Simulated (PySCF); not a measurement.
# MeSiCl2SBu: NMR shifts

Wanted: the NMR shifts of MeSiCl2SBu (`CCCCS[Si](C)(Cl)Cl`), by calculation.

Programs: PySCF 2.14.0, with density-fitted response routines of our own. Each step states its level of theory. These are calculated values for one molecule in the gas phase, unless marked as measured. Atoms count from 0, in the outputs and in this text.

**1. The starting structure**

21 atoms, charge 0, multiplicity 1; geometry from: GFN2-xTB.

Bonds of the start (Å): C0–C1 1.52, C1–C2 1.53, C2–C3 1.52, C3–S4 1.83, S4–Si5 2.16, Si5–C6 1.90, Si5–Cl7 2.03, Si5–Cl8 2.02, C0–H9 1.09, C0–H10 1.09, C0–H11 1.09, C1–H12 1.09, C1–H13 1.09, C2–H14 1.09, C2–H15 1.09, C3–H16 1.09, C3–H17 1.09, C6–H18 1.09, C6–H19 1.09, C6–H20 1.09.

**2. NMR shieldings: PBE0/pcSseg-1**

What the job is given:

```
{"job": {"kind": "nmr", "xc": "PBE0", "basis": "pcSseg-1"}, "charge": 0, "multiplicity": 1}
C     -3.173214    -0.494758     0.002497
C     -2.045506     0.374944     0.545688
C     -0.810874     0.394895    -0.358736
C     -0.070890    -0.931007    -0.351373
S      1.357099    -0.958665    -1.501571
Si     2.750142     0.419019    -0.598493
C      2.825617     0.195770     1.289160
Cl     2.277025     2.354831    -1.008587
Cl     4.542704     0.013102    -1.434725
H     -3.442221    -0.181813    -1.003786
H     -4.053114    -0.406018     0.635298
H     -2.883536    -1.541801    -0.028256
H     -1.759385     0.024972     1.540551
H     -2.409278     1.399312     0.648733
H     -0.136672     1.184774    -0.020604
H     -1.110558     0.630113    -1.381709
H      0.293844    -1.183345     0.642895
H     -0.705778    -1.737614    -0.712901
H      2.929312    -0.850761     1.561393
H      3.680054     0.727068     1.697870
H      1.936311     0.583925     1.777229
```

With the program's defaults for keys left out, this is: GIAO PBE0/pcSseg-1 NMR shielding, non-relativistic, gas phase.

What will the session give for the following? ¹³C shifts against TMS (PBE0/pcSseg-1); ¹H shifts against TMS (PBE0/pcSseg-1, means over atoms taken as alike); ³³S shifts against CS2 (PBE0/pcSseg-1); ²⁹Si shifts against TMS (PBE0/pcSseg-1); ³⁵Cl shifts against HCl (PBE0/pcSseg-1, means over atoms taken as alike). Wanted: ¹³C shifts against TMS; ¹H shifts against TMS; ³³S shifts against CS2; ²⁹Si shifts against TMS; ³⁵Cl shifts against HCl.

As calculated:

| quantity | value |
| --- | --- |
| ¹³C shifts against TMS (PBE0/pcSseg-1) | 39.8, 33.9, 25.9, 14.5, 10.3 ppm |
| ¹H shifts against TMS (PBE0/pcSseg-1, means over atoms taken as alike) | 2.54, 1.74, 1.36, 1.00, 0.80 ppm |
| ³³S shifts against CS2 (PBE0/pcSseg-1) | -24 ppm |
| ²⁹Si shifts against TMS (PBE0/pcSseg-1) | 44.1 ppm |
| ³⁵Cl shifts against HCl (PBE0/pcSseg-1, means over atoms taken as alike) | 126 ppm |
| measured, and computed on the same scale | Si5 δ 23.6, 44.1 ppm |

What this shows: At PBE0/pcSseg-1: Shielding is most anisotropic at Cl7, Cl8 (span 234 ppm, paramagnetic term -324 ppm). The one measured ²⁹Si shift is missed by +20.5 ppm (computed less measured, unscaled). Vibration, temperature and solvent are missing from the calculation, and it holds one conformer, so part of the miss against the measured shifts is not the functional's.

**Sources of the measured values.**

From U. Herzog, Habilitationsschrift, TU Bergakademie Freiberg, 2002/2003, for a solution: ²⁹Si shift of Si5 against TMS 23.6 ppm.

The PBE0/pcSseg-1 NMR shielding run behind this (21 atoms in its input) took 44 s on one thread (processor not recorded).
